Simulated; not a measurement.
Program: an electronic-structure code.

Input:

```yaml
crystal:
  lattice:
    - [6.6102, 0.0, 0.0]
    - [0.0, 6.6102, 0.0]
    - [0.0, 0.0, 5.986]
  atoms:
    - { symbol: Zr, position: [0.00119184, 0.49509843, 0.24121427] }
    - { symbol: Zr, position: [-0.00703929, -0.00071395, -0.01033133] }
    - { symbol: Si, position: [0.45870844, -0.05271743, 0.28299214] }
    - { symbol: Si, position: [-0.01158656, -0.00169784, 0.49091124] }
    - { symbol: O, position: [0.483238, 0.34960082, 0.79493573] }
    - { symbol: O, position: [0.68246218, 0.06500692, 0.01650484] }
    - { symbol: O, position: [-0.01043597, 0.1810985, 0.30947949] }
    - { symbol: O, position: [0.30298343, 0.00183187, 0.07211412] }
    - { symbol: O, position: [0.4804219, 0.16033668, 0.4263121] }
    - { symbol: O, position: [0.16419822, 0.0218959, 0.68241136] }
    - { symbol: O, position: [0.43171012, 0.79133124, 0.4992503] }
    - { symbol: O, position: [0.32040103, 0.50208446, 0.16998621] }
    - { symbol: Zr, position: [0.47944448, 0.02169687, 0.75010499] }
    - { symbol: Zr, position: [0.49748314, 0.47869904, 0.47511011] }
    - { symbol: Si, position: [-0.00034154, 0.49664577, 0.73836482] }
    - { symbol: Si, position: [0.51039482, 0.50479047, -0.00010958] }
    - { symbol: O, position: [0.01742257, 0.80798685, 0.32053393] }
    - { symbol: O, position: [0.17949592, 0.4781523, 0.55233477] }
    - { symbol: O, position: [0.57016701, 0.72761812, 0.8965062] }
    - { symbol: O, position: [0.80695672, 0.50578508, 0.5652807] }
    - { symbol: O, position: [0.01881962, 0.68196355, 0.91585241] }
    - { symbol: O, position: [0.68561577, 0.46190726, 0.18248953] }
    - { symbol: O, position: [-0.00618984, 0.31900773, 0.92474438] }
    - { symbol: O, position: [0.79341653, -0.01378368, 0.65136915] }
    - { symbol: B, position: [0.65971534, 0.85860766, 0.08164658], spin: 1.0 }
magnetization:
  spin_polarized: true
basis:
  ecutwfc: 420.0
kpoints:
  mp_grid: { grid: [2, 2, 2] }
hamiltonian:
  xc: pbesol
  pseudopotentials: { kind: paw, paw: { folder: soft_1 } }
scf:
  occupations: { method: fermi_dirac, width: 0.02 }
  lower_state_search: "off"
  max_iter: 93
md:
  timestep: 1
  n_steps: 25
  ensemble: nve
  temperature: 2100.0
  initial_velocities: maxwell_boltzmann
  seed: 276323
  friction: 0.01
  temperature_schedule: [{ n_steps: 10, end_temperature: 100.0 }]
```

Launched with:

```bash
$ dft run input.yaml --threads 2 --pin off --max-ram 5120MiB --backend cpu --events-out ev --progress --plain --runs-dir out
```

Problem. What does the program answer?

Solution. The program refused the input.

```
Error: invalid value for `md.friction`: only applies to ensemble: nvt_langevin or npt_langevin — drop it or switch ensemble
```

The PBEsol dynamics run behind this (25 atoms in its input) lasted 0.02 s of wall time on 2 threads of AMD EPYC 9R45 (Zen 5). The host was shared, so the time is rough. The program was a development build.
